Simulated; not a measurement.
**BeCo (Pm-3m): equation of state with a fit from a Python script**

Where is the equilibrium volume of BeCo (Pm-3m), and how stiff is it? Wanted for BeCo (Pm-3m): an equation of state with a fit.

All numbers are computed with an electronic-structure code through its Python package. Level of theory: DFT RPBE, plane waves, PAW.

### 1 The system

Symmetry: Pm-3m, No. 221, cubic system. The conventional cell has a = 2.606 Å, b = 2.606 Å, c = 2.606 Å, α = 90.00°, β = 90.00°, γ = 90.00°. Be (site symmetry m-3m) has 8 Co at 2.26 Å as nearest neighbours. Co (site symmetry m-3m) is surrounded by 8 Be at 2.26 Å.

No structure file is read: the coordinates are typed or built in the script.

### 2 The script

File eos_beco.py:

```python
# -*- coding: utf-8 -*-
"""Energy against volume for BeCo, with a fit."""

import dft as az
from ase.eos import EquationOfState
from ase.units import GPa
import numpy as np

vectors0 = np.array([
    [2.606, 0.0, 0.0],
    [0.0, 2.606, 0.0],
    [0.0, 0.0, 2.606],
])
sites = [
    ("Be", [0.0, 0.0, 0.0], 0.0),
    ("Co", [0.5, 0.5, 0.5], 3.2),
]


def build(cell):
    crystal = az.Crystal(lattice=az.Lattice.of(cell))
    for symbol, position, moment in sites:
        crystal = crystal.atom(symbol, position, moment=moment or None)
    return crystal

# uniform scaling of the cell
volumes, energies, pressures = [], [], []
for scale in np.linspace(0.88, 1.12, 7):
    cell = vectors0 * scale ** (1 / 3)
    calc = (
        build(cell).calculation()
        .spin("collinear")
        .accuracy("medium")
        .basis(630)
        .functional("rpbe")
        .mixing("broyden", ndim=12, beta=0.2)
        .occupations("Marzari-Vanderbilt", width=10 * az.meV)
        .kpoints(9, 9, 9)
        .stress()
    )
    r = calc.run(threads=1).report
    volumes.append(abs(np.linalg.det(cell)) / len(sites))
    energies.append(r["free_energy_ev"] / len(sites))
    pressures.append(np.trace(r["stress_gpa"]) / 3)
    print(f"V = {volumes[-1]:8.4f} A^3/atom  F = {energies[-1]:.5f} eV/atom  P = {pressures[-1]:8.3f} GPa")

eos = EquationOfState(volumes, energies, eos="murnaghan")
v0, e0, bulk = eos.fit()
print(f"V0 = {v0:.4f} A^3/atom, E0 = {e0:.5f} eV/atom, B = {bulk / GPa:.1f} GPa")
eos.plot("eos.png")
```

### 3 The input behind the calls

The package turns the script's settings into the engine's input (first run):

```yaml
crystal:
  lattice:
    - [2.497288029501123, 0.0, 0.0]
    - [0.0, 2.497288029501123, 0.0]
    - [0.0, 0.0, 2.497288029501123]
  atoms:
    - { symbol: Be, position: [0.0, 0.0, 0.0] }
    - { symbol: Co, position: [0.5, 0.5, 0.5], spin: 3.2 }
accuracy: medium
basis:
  ecutwfc: 630.0
kpoints:
  mp_grid:
    grid: [9, 9, 9]
hamiltonian:
  xc: rpbe
magnetization:
  spin_polarized: true
scf:
  mixing:
    algorithm: broyden
    beta: 0.2
    ndim: 12
  occupations:
    method: cold
    width: 0.01
output:
  stress: true
```

### 4 The run

Run with:

```sh
$ python eos_beco.py
```

The log of the run:

```text
DeckWarning: where an SCF of this run starts from atoms to list the orders of its open shells, Co (site 1, from 0) starts with 3.00 μB on its 3d shell, in the place of the 3.20 μB that the deck gives it: its open shells can hold no more by Hund's first rule. To start from spheres of the given moment, type scf.initial_density.shell_occupations: []
V =   7.7871 A^3/atom  F = -2612.52778 eV/atom  P =   33.982 GPa
V =   8.1411 A^3/atom  F = -2612.58788 eV/atom  P =   20.891 GPa
V =   8.4950 A^3/atom  F = -2612.62189 eV/atom  P =   10.271 GPa
V =   8.8490 A^3/atom  F = -2612.63472 eV/atom  P =    1.634 GPa
V =   9.2029 A^3/atom  F = -2612.63049 eV/atom  P =   -5.145 GPa
V =   9.5569 A^3/atom  F = -2612.61254 eV/atom  P =  -10.911 GPa
V =   9.9109 A^3/atom  F = -2612.58306 eV/atom  P =  -15.609 GPa
V0 = 8.9294 A^3/atom, E0 = -2612.63513 eV/atom, B = 184.6 GPa
```

(Warnings from the package without file and line.)

Wall time 45 s (1 thread, shared host).

### 5 What changed from run to run

The engine's inputs for some of the other runs:

Run 2, against run 1:

```diff
@@ -3,3 +3,3 @@
-    - [2.497288029501123, 0.0, 0.0]
-    - [0.0, 2.497288029501123, 0.0]
-    - [0.0, 0.0, 2.497288029501123]
+    - [2.5345664811263386, 0.0, 0.0]
+    - [0.0, 2.5345664811263386, 0.0]
+    - [0.0, 0.0, 2.5345664811263386]
```

Run 5, against run 1:

```diff
@@ -3,3 +3,3 @@
-    - [2.497288029501123, 0.0, 0.0]
-    - [0.0, 2.497288029501123, 0.0]
-    - [0.0, 0.0, 2.497288029501123]
+    - [2.6402934063553816, 0.0, 0.0]
+    - [0.0, 2.6402934063553816, 0.0]
+    - [0.0, 0.0, 2.6402934063553816]
```

Run 7, against run 1:

```diff
@@ -3,3 +3,3 @@
-    - [2.497288029501123, 0.0, 0.0]
-    - [0.0, 2.497288029501123, 0.0]
-    - [0.0, 0.0, 2.497288029501123]
+    - [2.7063279258847954, 0.0, 0.0]
+    - [0.0, 2.7063279258847954, 0.0]
+    - [0.0, 0.0, 2.7063279258847954]
```

Lines on the test bed's own set-up are left out of the output.

A comment line of the script is reworded here; the code is as run.

### 6 The runs side by side

The 7 runs, in the order started:

```
run  volume (Å³/atom)  energy from run 4 (meV/atom)  pressure (GPa)  moment (μB/cell)  SCF cycles  CPU time (s)
  1             7.787                        106.94           33.98              0.39          19           4.8
  2             8.141                         46.84           20.89              0.39          20           5.3
  3             8.495                         12.82           10.27              0.39          23           6.2
  4             8.849                          0.00            1.63              0.39          25           6.9
  5             9.203                          4.23           -5.14              0.47          20           5.1
  6             9.557                         22.18          -10.91              0.47          20           6.4
  7             9.911                         51.65          -15.61              0.47          20           6.6
```

Energies are free energies F = E - TS of the smeared occupations. 

### 7 What came out

```
                      quantity            value
                 runs compared                7
               range of energy  106.94 meV/atom
lowest point, volume (Å³/atom)            8.849
      equilibrium volume (fit)     8.93 Å³/atom
            bulk modulus (fit)          186 GPa
```

What this shows: A third-order Birch-Murnaghan fit through the 7 points (the script's own form differs a little) has its minimum at 8.93 Å³ an atom, 0.9 % above the typed cell, with a bulk modulus of 186 GPa. From that minimum the energy rises by 107.4 meV an atom on the compressed side and 52.1 meV on the expanded side. What to keep in mind:
- The mesh is modest for a metal, so energies can be off by several to tens of meV an atom and pressures by half a GPa or more; differences at equal mesh fare better.
- Pressure is positive in compression.
